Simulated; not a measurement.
# Molecular dynamics of Li7Zr4O12, charge -1

Input file:

```yaml
crystal:
  lattice:
    - [0.632623, 4.51545, 5.002326]
    - [0.632623, -4.51545, 5.002326]
    - [5.4089, 0.0, 0.0]
  atoms:
    - { symbol: Li, position: [0.358, 0.892, 0.375] }
    - { symbol: Li, position: [0.142, 0.608, 0.125] }
    - { symbol: Li, position: [0.0445, 0.2055, 0.375] }
    - { symbol: Zr, position: [0.7169, 0.5331, 0.375] }
    - { symbol: Zr, position: [0.7831, 0.9669, 0.125] }
    - { symbol: O, position: [0.5, 0.0, 0.0] }
    - { symbol: O, position: [0.75, 0.25, 0.25] }
    - { symbol: O, position: [0.32055, 0.15735, 0.51885] }
    - { symbol: O, position: [0.09265, 0.92945, 0.23115] }
    - { symbol: O, position: [0.17945, 0.34265, 0.98115] }
    - { symbol: O, position: [0.40735, 0.57055, 0.26885] }
    - { symbol: Li, position: [0.858, 0.392, 0.875] }
    - { symbol: Li, position: [0.642, 0.108, 0.625] }
    - { symbol: Li, position: [0.5445, 0.7055, 0.875] }
    - { symbol: Li, position: [0.9555, 0.7945, 0.625] }
    - { symbol: Zr, position: [0.2169, 0.0331, 0.875] }
    - { symbol: Zr, position: [0.2831, 0.4669, 0.625] }
    - { symbol: O, position: [0.0, 0.5, 0.5] }
    - { symbol: O, position: [0.25, 0.75, 0.75] }
    - { symbol: O, position: [0.82055, 0.65735, 0.01885] }
    - { symbol: O, position: [0.59265, 0.42945, 0.73115] }
    - { symbol: O, position: [0.67945, 0.84265, 0.48115] }
    - { symbol: O, position: [0.90735, 0.07055, 0.76885] }
total_charge: -1
basis:
  ecutwfc: 420.0
kpoints:
  mp_grid: { grid: [1, 1, 2] }
hamiltonian:
  xc: pbe
  dispersion: d3bj
scf:
  occupations: { method: fermi_dirac, width: 0.05 }
  lower_state_search: "off"
md:
  timestep: 1
  n_steps: 400
  ensemble: nvt_nose_hoover
  temperature: 1200.0
  initial_velocities: maxwell_boltzmann
  seed: 338538
  nose_hoover: { tau: 50.0, chain_length: 3 }
```

Launched with:

```bash
$ dft run input.yaml --threads 1 --pin off --max-ram 3072MiB --backend cpu --events-out ev --progress --plain --runs-dir out
```

It starts from an unrelaxed structure (largest force component 1.70 eV/Å).

Output, in part (step lines):

```
md step     0: t =     0.00 fs  T =  1200.0 K  F+E_penalty+E_count = -25006.28215316 eV  E_kin = 3.412464 eV  conserved = -25002.86968919 eV  (10 SCF iters)
md step     1: t =     1.00 fs  T =  1217.7 K  F+E_penalty+E_count = -25006.33266653 eV  E_kin = 3.462851 eV  conserved = -25002.86980998 eV  (6 SCF iters)
md step     2: t =     2.00 fs  T =  1229.2 K  F+E_penalty+E_count = -25006.36546170 eV  E_kin = 3.495494 eV  conserved = -25002.86991782 eV  (6 SCF iters)
md step     3: t =     3.00 fs  T =  1233.9 K  F+E_penalty+E_count = -25006.37890736 eV  E_kin = 3.508738 eV  conserved = -25002.87000908 eV  (6 SCF iters)
md step     4: t =     4.00 fs  T =  1231.2 K  F+E_penalty+E_count = -25006.37169676 eV  E_kin = 3.501269 eV  conserved = -25002.87007895 eV  (8 SCF iters)
md step     5: t =     5.00 fs  T =  1221.0 K  F+E_penalty+E_count = -25006.34292369 eV  E_kin = 3.472194 eV  conserved = -25002.87012289 eV  (4 SCF iters)
md step     6: t =     6.00 fs  T =  1203.0 K  F+E_penalty+E_count = -25006.29216311 eV  E_kin = 3.421119 eV  conserved = -25002.87013536 eV  (3 SCF iters)
md step     7: t =     7.00 fs  T =  1177.4 K  F+E_penalty+E_count = -25006.21955407 eV  E_kin = 3.348234 eV  conserved = -25002.87010949 eV  (3 SCF iters)
[... lines left out ...]
md step   400: t =   400.00 fs  T =   973.9 K  F+E_penalty+E_count = -25004.55800629 eV  E_kin = 2.769582 eV  conserved = -25002.86767473 eV  (8 SCF iters)
```

The steps, from the saved trajectory:

```
time (fs)  T (K)  potential energy less start (eV)  conserved less start (meV/atom)
      0.0   1200                             0.000                             0.00
     13.0    898                             0.861                             0.03
     26.0    676                             1.555                             0.04
     39.0    748                             1.570                             0.05
     52.0    785                             1.768                             0.07
     65.0   1091                             1.294                             0.05
     78.0    909                             2.089                             0.12
     91.0    999                             2.022                             0.09
    104.0   1143                             1.817                             0.07
    117.0   1076                             2.198                             0.13
    130.0   1207                             2.035                             0.10
    143.0   1211                             2.227                             0.14
    156.0   1500                             1.609                             0.08
    169.0   1216                             2.524                             0.12
    182.0   1113                             2.890                             0.14
    195.0   1317                             2.428                             0.14
    208.0   1531                             1.895                             0.05
    221.0   1187                             2.857                             0.18
    234.0   1232                             2.674                             0.10
    247.0   1335                             2.300                             0.05
    260.0   1099                             2.837                             0.18
    273.0   1441                             1.678                             0.02
    286.0    873                             3.013                             0.20
    299.0   1266                             1.652                             0.01
    312.0   1101                             1.805                             0.09
    325.0   1038                             1.702                             0.05
    338.0   1003                             1.594                             0.05
    351.0   1024                             1.390                             0.05
    364.0    979                             1.431                             0.01
    377.0    756                             2.057                             0.08
    390.0   1079                             1.252                             0.00
```

The run went to its last step. The conserved energy stayed within 0.21 meV per atom of its start (net change 0.088 meV per atom), so the integration is sound. A run of 0.4 ps of so small a system gives no equilibrium averages. Limits of this set-up: coarse k mesh, charged cell in a uniform background, uncorrected.

Mean squared displacements from the first frame to the last, about the centre of mass: Li 0.10 Å², Zr 0.02 Å², O 0.04 Å².

Last frame:

```xyz
23
Lattice="0.6326 4.5155 5.0023 0.6326 -4.5155 5.0023 5.4089 0.0000 0.0000" Properties=species:S:1:pos:R:3
Li 3.001 -2.416 6.109
Li 1.037 -2.047 3.765
Li 2.666 -1.003 1.106
Zr 2.868 0.901 6.194
Zr 1.769 -0.892 8.663
O 0.139 2.356 2.473
O 2.054 2.394 5.120
O 3.054 0.617 2.463
O 1.948 -3.861 4.952
O 5.394 -0.658 2.675
O 2.212 -0.741 5.260
Li 5.647 2.210 6.068
Li 3.760 2.037 3.650
Li 5.494 -0.794 6.327
Li 4.324 0.510 8.902
Zr 4.974 0.891 1.385
Zr 3.729 -0.872 3.734
O 3.035 -2.385 2.621
O 4.660 -2.243 4.701
O 1.097 0.721 7.447
O 4.595 0.782 5.110
O 3.613 -0.726 7.683
O 4.785 3.925 4.861
```

The run took 7.8 min on 1 thread of Intel(R) Xeon(R) 6975P-C (Granite Rapids), with other jobs on the host, peak memory 0.62 GiB.
